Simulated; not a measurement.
# TiO2: freezing in a mode

The task, for TiO2: trace the energy along mode 4.

Computed with an electronic-structure code (DFT PBE+U, scalar-relativistic, plane waves, PAW, unless a step's input says otherwise).

5 further runs of the same task are left out: 1 that didn't finish, 4 set aside as unsound or not needed. Runs told in other sessions of the task aren't counted.

### Step 1. Starting point

It takes space group P4_2/mnm (No. 136, tetragonal). The conventional cell has a = 4.640 Å, b = 4.640 Å, c = 3.006 Å, α = 90.00°, β = 90.00°, γ = 90.00°. Around Ti (site symmetry mmm) lie 6 O at 1.97 to 2.01 Å. Around O (site symmetry m2m) lie 3 Ti at 1.97 to 2.01 Å.

Structure file:

```xyz
6
Lattice="4.6404 0.0000 0.0000 0.0000 4.6404 0.0000 0.0000 0.0000 3.0064" Properties=species:S:1:pos:R:3 pbc="T T T"
Ti    0.0000    0.0000    0.0000
Ti    2.3202    2.3202    1.5032
O     1.4183    1.4183    0.0000
O     0.9019    3.7385    1.5032
O     3.2221    3.2221    0.0000
O     3.7385    0.9019    1.5032
```

It is the result of an earlier relaxation at this level (volume 10.79 Å³/atom; gap on the mesh: 2.26 eV).

### Step 2. Zero of energy

The reference gives a free energy of -7270.7532 eV, pressure -0.01 GPa, largest force 0.000 eV/Å and gap on the mesh 2.26 eV. It was computed beforehand with the settings of the runs below.

### Step 3. The scan: freezing in a mode

Mode 4 of the phonon run on this cell, counted from the lowest, is frozen in: each atom moves by x times its row below, so x is the largest displacement.

```
atom     ux     uy      uz
 Ti1  0.000  0.000  -1.000
 Ti2  0.000  0.000   1.000
  O3  0.000  0.000   0.118
  O4  0.000  0.000  -0.118
  O5  0.000  0.000   0.118
  O6  0.000  0.000  -0.118
```

### Step 4. Point x = -0.120 Å

input.yaml reads:

```yaml
crystal:
  lattice:
    - [4.640382412, 0.0, 0.0]
    - [0.0, 4.640382412, 0.0]
    - [0.0, 0.0, 3.0063836717]
  atoms:
    - { symbol: Ti, position: [0.0, 0.0, 0.0399150651] }
    - { symbol: Ti, position: [0.5, 0.5, 0.4600849349] }
    - { symbol: O, position: [0.3056475955, 0.3056475955, -0.0046939069] }
    - { symbol: O, position: [0.1943524045, 0.8056475955, 0.5046939069] }
    - { symbol: O, position: [0.6943524045, 0.6943524045, -0.0046939069] }
    - { symbol: O, position: [0.8056475955, 0.1943524045, 0.5046939069] }
basis:
  ecutwfc: 420
kpoints:
  mp_grid: { grid: [6, 6, 10] }
hamiltonian:
  xc: pbe
  hubbard: { sites: [{ species: Ti, l: d, u_eff: 4.0 }] }
scf:
  occupations: { method: gaussian, width: 0.05 }
output:
  forces: true
  stress: true
  eigenvalues: true
```

Started as:

```bash
$ dft run input.yaml --threads 2 --pin off --max-ram 5120MiB --backend cpu --events-out ev --progress --plain --runs-dir out
```

The program printed (excerpt; [...] marks lines left out):

```text
Warning: RAYON_NUM_THREADS=2 ignored (pool sized by the plan → 2); use --threads N
Ti: projections on atomic orbitals take those of the free atom [Ne] 3s2 3p6 3d2 4s2, of charge +0.00 (hamiltonian.pseudopotentials.projection_atoms); the dataset's partial waves leave at most 4.1e-7 of an orbital's norm unspanned inside its sphere
O: projections on atomic orbitals take those of the free atom [He] 2s2 2p4, of charge +0.00 (hamiltonian.pseudopotentials.projection_atoms); the dataset's partial waves leave at most 1.9e-8 of an orbital's norm unspanned inside its sphere
[...]
Pseudopotentials: kind: paw
Pseudopotential: Ti, paw, valence charge 12, recommended cutoff 420 eV (normal), Ti.paw
Pseudopotential: O, paw, valence charge 6, recommended cutoff 420 eV (normal), O.paw
Functional definition: PBE
[...]
Crystal: 6 atoms, lattice volume = 64.737 Å³
Basis set: ecut = 420 eV, 1243 PW (Γ), exchange–correlation on 64×64×48 points (8 copies of the dense FFT grid, shifted against one another)
Bands: 30, of which v1, the nominal top of the filled ones, is band 24 counted from 1 (23 counted from 0)
Symmetry: 8 space group operations
Space group: P-421m (ITA 113), of the structure as read, at distance tolerance 4.0e-5 Å
k-points: 60 of 360 (time reversal used)
[...]
SCF iter   1: F=—  HF=-7271.353369 eV  |F-HF|=—  |Δ(HF+E_count)|=         —  Δρ=9.25e-2  dr2=5.79e0  ethr=3.10e-3  ⟨swp⟩=4.8  Hψ=7092  notcnv=0
[...]
SCF iter   9: F=-7270.705107 eV  HF=-7270.705107 eV  |F-HF|=1.51e-8  |Δ(HF+E_count)|=   3.61e-8  Δρ=6.68e-6  dr2=2.87e-8  ethr=2.08e-10  ⟨swp⟩=8.4  Hψ=8261  notcnv=0
[...]
SCF converged after 9 iterations
Free energy (F): -7270.705107 eV
[...]
E sigma→0 (E₀):  -7270.705107 eV
Fermi energy:    10.140044 eV
[...]
--- Forces (eV/Å), atoms counted from 1 ---
  atom   1  Ti     0.00000000    -0.00000000    -0.44922044
  atom   2  Ti     0.00000000     0.00000000     0.44922044
  atom   3  O     -0.09080303    -0.09080303    -0.02244012
  atom   4  O      0.09080303    -0.09080303     0.02244012
  atom   5  O      0.09080303     0.09080303    -0.02244012
  atom   6  O     -0.09080303     0.09080303     0.02244012
[...]
--- Stress (GPa, compression-positive) ---
        1.120117       0.000000       0.000000
        0.000000       1.120117      -0.000000
        0.000000      -0.000000       1.973637
  P = ⅓ Tr σ = 1.4046 GPa (14.046 kbar)
--- Band table (eV; the first three rows and the last of 60) ---
[...]
Occupation matrices written to <dir>
```

It took 26 s on 2 threads of Intel Xeon at 2.50GHz (Skylake/Cascade Lake), shared host; peak memory 0.45 GiB.

### Step 5. At x = 0.090 Å

input.yaml reads:

```yaml
crystal:
  lattice:
    - [4.640382412, 0.0, 0.0]
    - [0.0, 4.640382412, 0.0]
    - [0.0, 0.0, 3.0063836717]
  atoms:
    - { symbol: Ti, position: [0.0, 0.0, -0.0299362988] }
    - { symbol: Ti, position: [0.5, 0.5, 0.5299362988] }
    - { symbol: O, position: [0.3056475955, 0.3056475955, 0.0035204302] }
    - { symbol: O, position: [0.1943524045, 0.8056475955, 0.4964795698] }
    - { symbol: O, position: [0.6943524045, 0.6943524045, 0.0035204302] }
    - { symbol: O, position: [0.8056475955, 0.1943524045, 0.4964795698] }
basis:
  ecutwfc: 420
kpoints:
  mp_grid: { grid: [6, 6, 10] }
hamiltonian:
  xc: pbe
  hubbard: { sites: [{ species: Ti, l: d, u_eff: 4.0 }] }
scf:
  occupations: { method: gaussian, width: 0.05 }
output:
  forces: true
  stress: true
  eigenvalues: true
  write_density: true
  write_potential: true
  elf: true
  volumetric_format: npy
```

Started as:

```bash
$ dft run input.yaml --threads 2 --pin off --max-ram 5120MiB --backend cpu --events-out ev --progress --plain --runs-dir out
```

The program printed (excerpt; [...] marks lines left out):

```text
Warning: RAYON_NUM_THREADS=2 ignored (pool sized by the plan → 2); use --threads N
Ti: projections on atomic orbitals take those of the free atom [Ne] 3s2 3p6 3d2 4s2, of charge +0.00 (hamiltonian.pseudopotentials.projection_atoms); the dataset's partial waves leave at most 4.1e-7 of an orbital's norm unspanned inside its sphere
O: projections on atomic orbitals take those of the free atom [He] 2s2 2p4, of charge +0.00 (hamiltonian.pseudopotentials.projection_atoms); the dataset's partial waves leave at most 1.9e-8 of an orbital's norm unspanned inside its sphere
[...]
Pseudopotentials: kind: paw
Pseudopotential: Ti, paw, valence charge 12, recommended cutoff 420 eV (normal), Ti.paw
Pseudopotential: O, paw, valence charge 6, recommended cutoff 420 eV (normal), O.paw
Functional definition: PBE
[...]
Crystal: 6 atoms, lattice volume = 64.737 Å³
[...]
SCF iter   9: F=-7270.727426 eV  HF=-7270.727426 eV  |F-HF|=2.23e-8  |Δ(HF+E_count)|=   1.63e-8  Δρ=6.60e-6  dr2=2.97e-8  ethr=2.08e-10  ⟨swp⟩=12.2  Hψ=12758  notcnv=0
[...]
SCF converged after 9 iterations
Free energy (F): -7270.727426 eV
[...]
E sigma→0 (E₀):  -7270.727426 eV
Fermi energy:    10.128745 eV
[...]
--- Forces (eV/Å), atoms counted from 1 ---
  atom   1  Ti    -0.00000000     0.00000000     0.30566649
  atom   2  Ti    -0.00000000    -0.00000000    -0.30566649
  atom   3  O     -0.05004029    -0.05004029     0.00434589
  atom   4  O      0.05004029    -0.05004029    -0.00434589
  atom   5  O      0.05004029     0.05004029     0.00434589
  atom   6  O     -0.05004029     0.05004029    -0.00434589
[...]
--- Stress (GPa, compression-positive) ---
        0.625189       0.000000       0.000000
        0.000000       0.625189      -0.000000
        0.000000      -0.000000       1.095907
  P = ⅓ Tr σ = 0.7821 GPa (7.821 kbar)
--- Band table (eV; the first three rows and the last of 60) ---
[...]
Occupation matrices written to <dir>
```

Run time: 28 s. Hardware: 2 threads of Intel Xeon at 2.50GHz (Skylake/Cascade Lake), shared host; peak memory 0.45 GiB.

Density in a lattice plane of the grid's cell (edges 4.64 and 4.64 Å, at 0.004 of the third edge), which holds Ti and O.

Ten even steps from ' ' (0.03 e/Å³) to '@' (9.82 e/Å³):
```
@@%%++::                                  ::**%%
++++--..                                  ..--++
::....                          ......      ....
                            ..::----::..        
                            ::==****++::..      
                          ..::++####**--..      
                          ..::==****++--..      
                            ..::------..        
                              ........          
                                                
            ........                            
          ..------::..                          
        ..--++****==::..                        
        ..--**####++::..                        
        ..::++****==::                          
          ..::----::..                          
::....      ......                          ....
++++--..                                  ..--++
@@%%**::                                  ::++%%
@@@@##--..                              ..--##@@
```
Columns run along the first of these edges and rows up along the second, over one cell in 24 and 20 even steps from the bottom left corner. Atoms in the plane (fractional): Ti at (0.00, 0.00), O at (0.31, 0.31), O at (0.69, 0.69).

ELF in the same plane.

Ten even steps from ' ' (0.01) to '@' (0.83):
```
::==####--                  ::----::..  --####==
**####++..              ..--++######++::::++####
++++==..              ..==##%%@@@@@@@@**--::==++
....                  ::**%%@@@@@@@@@@@@##--....
                    ..==%%@@@@@@##**%%@@@@##--  
                    ..==%%@@@@##==--**@@@@@@**::
                    ..--##@@@@%%++++##@@@@%%**::
              ....    ::++##@@@@%%%%@@@@@@%%++..
        ..::--==--::....::==##@@@@@@@@@@%%**--  
      ::++**%%%%##**==......==**##%%%%**++::    
    --**%%@@@@@@@@@@##==::....::--==--::..      
  ..++%%@@@@@@%%%%@@@@##++::    ....            
  ::**%%@@@@##++++%%@@@@##--..                  
  ::**@@@@@@**--==##@@@@%%==..                  
    --##@@@@%%**##@@@@@@%%==..                  
......--##@@@@@@@@@@@@%%**::                  ..
++++==::--**@@@@@@@@%%##==..              ..==++
**####++::::++######++--..              ..++####
::==####--  ..::----::                  --####==
  ..**##==                              ==##**..
```
Columns run along the first of these edges and rows up along the second, over one cell in 24 and 20 even steps from the bottom left corner. Atoms in the plane (fractional): Ti at (0.00, 0.00), O at (0.31, 0.31), O at (0.69, 0.69).

Both are smooth fields of the valence electrons: close to the nuclei they are not physical.

Maxima of ELF outside the ion cores: 0.83 in the shell around O, 0.6 Å from O.

### Step 6. Variant: scf.algorithm density_mixing, spin_polarized true

input.yaml: that of step 5 with these lines changed.

```diff
@@ -21,9 +21,8 @@
   occupations: { method: gaussian, width: 0.05 }
+  algorithm: density_mixing
 output:
   forces: true
+  eigenvalues: true
   stress: true
-  eigenvalues: true
-  write_density: true
-  write_potential: true
-  elf: true
-  volumetric_format: npy
+magnetization:
+  spin_polarized: true
```

Started as:

```bash
$ dft run input.yaml --threads 2 --pin off --max-ram 5120MiB --backend cpu --events-out ev --progress --plain --runs-dir out
```

The program printed (excerpt; [...] marks lines left out):

```text
Warning: RAYON_NUM_THREADS=2 ignored (pool sized by the plan → 2); use --threads N
Ti: projections on atomic orbitals take those of the free atom [Ne] 3s2 3p6 3d2 4s2, of charge +0.00 (hamiltonian.pseudopotentials.projection_atoms); the dataset's partial waves leave at most 4.1e-7 of an orbital's norm unspanned inside its sphere
O: projections on atomic orbitals take those of the free atom [He] 2s2 2p4, of charge +0.00 (hamiltonian.pseudopotentials.projection_atoms); the dataset's partial waves leave at most 1.9e-8 of an orbital's norm unspanned inside its sphere
band count auto-derived: 32 (N_el = 48.0; filled up to band 24; 30 by the electrons, moments and atoms)
[...]
Pseudopotentials: kind: paw
Pseudopotential: Ti, paw, valence charge 12, recommended cutoff 420 eV (normal), Ti.paw
Pseudopotential: O, paw, valence charge 6, recommended cutoff 420 eV (normal), O.paw
Functional definition: PBE
[...]
Spin contamination: 0.0000 ħ² per cell (⟨S²⟩ above its minimum at these occupations)
Per-site moments (μB) at R_I (Å): [(0.0, 0.7884982628860606), (0.0, 0.7884982628860607), (0.0, 0.7884982628860607), (0.0, 0.7884982628860606), (0.0, 0.7884982628860608), (0.0, 0.7884982628860606)]
Free energy (F): -7270.727426 eV
[...]
E sigma→0 (E₀):  -7270.727426 eV
Fermi energy:    10.128726 eV
[...]
--- Forces (eV/Å), atoms counted from 1 ---
  atom   1  Ti    -0.00000000     0.00000000     0.30567858
  atom   2  Ti    -0.00000000    -0.00000000    -0.30567858
  atom   3  O     -0.05006189    -0.05006189     0.00434860
  atom   4  O      0.05006189    -0.05006189    -0.00434860
  atom   5  O      0.05006189     0.05006189     0.00434860
  atom   6  O     -0.05006189     0.05006189    -0.00434860
[...]
--- Stress (GPa, compression-positive) ---
        0.625007       0.000000       0.000000
        0.000000       0.625007      -0.000000
        0.000000      -0.000000       1.095985
  P = ⅓ Tr σ = 0.7820 GPa (7.820 kbar)
--- Band table (eV; the first three rows and the last of 120) ---
[...]
Occupation matrices written to <dir>
```

It took 23 s on 2 threads of Intel Xeon at 2.50GHz (Skylake/Cascade Lake), shared host; peak memory 0.53 GiB.

| run | ending | energy change | pressure (GPa) | gap (eV) | force (eV/Å) | cycles | time |
| --- | --- | --- | --- | --- | --- | --- | --- |
| step 5 | converged | 0 | 0.8 | 2.35 | 0.31 | 9 | 28 s |
| variant | converged | 0.0 meV/atom | 0.8 | 2.35 | 0.31 | 12 | 23 s |

With the changed solver and spin polarisation the energy stays within 0.5 meV/atom: no moment was seeded, so none could form, and both runs end non-magnetic.

### Step 7. At x = -0.060 Å

input.yaml reads:

```yaml
crystal:
  lattice:
    - [4.640382412, 0.0, 0.0]
    - [0.0, 4.640382412, 0.0]
    - [0.0, 0.0, 3.0063836717]
  atoms:
    - { symbol: Ti, position: [0.0, 0.0, 0.0199575326] }
    - { symbol: Ti, position: [0.5, 0.5, 0.4800424674] }
    - { symbol: O, position: [0.3056475955, 0.3056475955, -0.0023469534] }
    - { symbol: O, position: [0.1943524045, 0.8056475955, 0.5023469534] }
    - { symbol: O, position: [0.6943524045, 0.6943524045, -0.0023469534] }
    - { symbol: O, position: [0.8056475955, 0.1943524045, 0.5023469534] }
basis:
  ecutwfc: 420
kpoints:
  mp_grid: { grid: [6, 6, 10] }
hamiltonian:
  xc: pbe
  hubbard: { sites: [{ species: Ti, l: d, u_eff: 4.0 }] }
scf:
  occupations: { method: gaussian, width: 0.05 }
output:
  forces: true
  stress: true
  eigenvalues: true
```

Started as:

```bash
$ dft run input.yaml --threads 2 --pin off --max-ram 5120MiB --backend cpu --events-out ev --progress --plain --runs-dir out
```

The program printed (excerpt; [...] marks lines left out):

```text
[...]
SCF converged after 9 iterations
Free energy (F): -7270.742143 eV
[...]
E sigma→0 (E₀):  -7270.742143 eV
Fermi energy:    10.120524 eV
[...]
--- Forces (eV/Å), atoms counted from 1 ---
  atom   1  Ti     0.00000000    -0.00000000    -0.18861041
  atom   2  Ti     0.00000000     0.00000000     0.18861041
  atom   3  O     -0.02180177    -0.02180177     0.00310685
  atom   4  O      0.02180177    -0.02180177    -0.00310685
  atom   5  O      0.02180177     0.02180177     0.00310685
  atom   6  O     -0.02180177     0.02180177    -0.00310685
[...]
--- Stress (GPa, compression-positive) ---
        0.276334       0.000000       0.000000
        0.000000       0.276334      -0.000000
        0.000000      -0.000000       0.470072
  P = ⅓ Tr σ = 0.3409 GPa (3.409 kbar)
--- Band table (eV; the first three rows and the last of 60) ---
[...]
Occupation matrices written to <dir>
```

It took 26 s on 2 threads of Intel Xeon at 2.50GHz (Skylake/Cascade Lake), shared host; peak memory 0.45 GiB.

### Step 8. At x = 0.030 Å

input.yaml reads:

```yaml
crystal:
  lattice:
    - [4.640382412, 0.0, 0.0]
    - [0.0, 4.640382412, 0.0]
    - [0.0, 0.0, 3.0063836717]
  atoms:
    - { symbol: Ti, position: [0.0, 0.0, -0.0099787663] }
    - { symbol: Ti, position: [0.5, 0.5, 0.5099787663] }
    - { symbol: O, position: [0.3056475955, 0.3056475955, 0.0011734767] }
    - { symbol: O, position: [0.1943524045, 0.8056475955, 0.4988265233] }
    - { symbol: O, position: [0.6943524045, 0.6943524045, 0.0011734767] }
    - { symbol: O, position: [0.8056475955, 0.1943524045, 0.4988265233] }
basis:
  ecutwfc: 420
kpoints:
  mp_grid: { grid: [6, 6, 10] }
hamiltonian:
  xc: pbe
  hubbard: { sites: [{ species: Ti, l: d, u_eff: 4.0 }] }
scf:
  occupations: { method: gaussian, width: 0.05 }
output:
  forces: true
  stress: true
  eigenvalues: true
```

Started as:

```bash
$ dft run input.yaml --threads 2 --pin off --max-ram 5120MiB --backend cpu --events-out ev --progress --plain --runs-dir out
```

The program printed (excerpt; [...] marks lines left out):

```text
Warning: RAYON_NUM_THREADS=2 ignored (pool sized by the plan → 2); use --threads N
Ti: projections on atomic orbitals take those of the free atom [Ne] 3s2 3p6 3d2 4s2, of charge +0.00 (hamiltonian.pseudopotentials.projection_atoms); the dataset's partial waves leave at most 4.1e-7 of an orbital's norm unspanned inside its sphere
O: projections on atomic orbitals take those of the free atom [He] 2s2 2p4, of charge +0.00 (hamiltonian.pseudopotentials.projection_atoms); the dataset's partial waves leave at most 1.9e-8 of an orbital's norm unspanned inside its sphere
[...]
Pseudopotentials: kind: paw
Pseudopotential: Ti, paw, valence charge 12, recommended cutoff 420 eV (normal), Ti.paw
Pseudopotential: O, paw, valence charge 6, recommended cutoff 420 eV (normal), O.paw
Functional definition: PBE
[...]
Crystal: 6 atoms, lattice volume = 64.737 Å³
[...]
SCF iter   9: F=-7270.750475 eV  HF=-7270.750475 eV  |F-HF|=2.85e-8  |Δ(HF+E_count)|=   1.21e-9  Δρ=7.02e-6  dr2=3.53e-8  ethr=2.08e-10  ⟨swp⟩=8.3  Hψ=8262  notcnv=0
[...]
SCF converged after 9 iterations
Free energy (F): -7270.750475 eV
[...]
E sigma→0 (E₀):  -7270.750475 eV
Fermi energy:    10.115529 eV
[...]
--- Forces (eV/Å), atoms counted from 1 ---
  atom   1  Ti    -0.00000000     0.00000000     0.08969501
  atom   2  Ti    -0.00000000    -0.00000000    -0.08969501
  atom   3  O     -0.00521881    -0.00521881    -0.00336743
  atom   4  O      0.00521881    -0.00521881     0.00336743
  atom   5  O      0.00521881     0.00521881    -0.00336743
  atom   6  O     -0.00521881     0.00521881     0.00336743
[...]
--- Stress (GPa, compression-positive) ---
        0.068901       0.000000       0.000000
        0.000000       0.068901       0.000000
        0.000000      -0.000000       0.095075
  P = ⅓ Tr σ = 0.0776 GPa (0.776 kbar)
--- Band table (eV; the first three rows and the last of 60) ---
[...]
Occupation matrices written to <dir>
```

Run time: 18 s. Hardware: 2 threads of Intel Xeon at 2.50GHz (Skylake/Cascade Lake), shared host; peak memory 0.45 GiB.

### Step 9. Changing settings: dispersion d3bj, lower_state_search off

input.yaml: that of step 8 with these lines changed.

```diff
@@ -19,7 +19,9 @@
   hubbard: { sites: [{ species: Ti, l: d, u_eff: 4.0 }] }
+  dispersion: d3bj
 scf:
   occupations: { method: gaussian, width: 0.05 }
+  lower_state_search: "off"
 output:
   forces: true
+  eigenvalues: true
   stress: true
-  eigenvalues: true
```

Started as:

```bash
$ dft run input.yaml --threads 2 --pin off --max-ram 5120MiB --backend cpu --events-out ev --progress --plain --runs-dir out
```

The program printed (excerpt; [...] marks lines left out):

```text
Warning: RAYON_NUM_THREADS=2 ignored (pool sized by the plan → 2); use --threads N
Ti: projections on atomic orbitals take those of the free atom [Ne] 3s2 3p6 3d2 4s2, of charge +0.00 (hamiltonian.pseudopotentials.projection_atoms); the dataset's partial waves leave at most 4.1e-7 of an orbital's norm unspanned inside its sphere
O: projections on atomic orbitals take those of the free atom [He] 2s2 2p4, of charge +0.00 (hamiltonian.pseudopotentials.projection_atoms); the dataset's partial waves leave at most 1.9e-8 of an orbital's norm unspanned inside its sphere
[...]
Pseudopotentials: kind: paw
Pseudopotential: Ti, paw, valence charge 12, recommended cutoff 420 eV (normal), Ti.paw
Pseudopotential: O, paw, valence charge 6, recommended cutoff 420 eV (normal), O.paw
Functional definition: PBE
[...]
Crystal: 6 atoms, lattice volume = 64.737 Å³
[...]
SCF iter   9: F=-7272.187587 eV  HF=-7272.187587 eV  |F-HF|=2.85e-8  |Δ(HF+E_count)|=   1.21e-9  Δρ=7.02e-6  dr2=3.53e-8  ethr=2.08e-10  ⟨swp⟩=8.3  Hψ=8262  notcnv=0
[...]
SCF converged after 9 iterations
Free energy (F): -7272.187587 eV
[...]
E sigma→0 (E₀):  -7272.187587 eV
Fermi energy:    10.115529 eV
[...]
--- Forces (eV/Å), atoms counted from 1 ---
  atom   1  Ti    -0.00000000     0.00000000     0.08884632
  atom   2  Ti    -0.00000000    -0.00000000    -0.08884632
  atom   3  O     -0.00807745    -0.00807745    -0.00354783
  atom   4  O      0.00807745    -0.00807745     0.00354783
  atom   5  O      0.00807745     0.00807745    -0.00354783
  atom   6  O     -0.00807745     0.00807745     0.00354783
[...]
--- Stress (GPa, compression-positive) ---
       -3.625032       0.000000       0.000000
        0.000000      -3.625032       0.000000
        0.000000      -0.000000      -3.577388
  P = ⅓ Tr σ = -3.6092 GPa (-36.092 kbar)
--- Band table (eV; the first three rows and the last of 60) ---
[...]
Occupation matrices written to <dir>
```

It took 20 s on 2 threads of Intel Xeon at 2.50GHz (Skylake/Cascade Lake), shared host; peak memory 0.45 GiB.

| run | ending | energy change | pressure (GPa) | gap (eV) | force (eV/Å) | cycles | time |
| --- | --- | --- | --- | --- | --- | --- | --- |
| step 8 | converged | 0 | 0.1 | 2.27 | 0.09 | 9 | 18 s |
| variant | converged | -239.5 meV/atom (dispersion and other settings together) | -3.6 | 2.27 | 0.09 | 9 | 20 s |

Changing the dispersion term and search for lower states moves the energy by -239.5 meV/atom, and the pressure goes from 0.1 to -3.6 GPa.

(Part 1 of 2 ends here.)
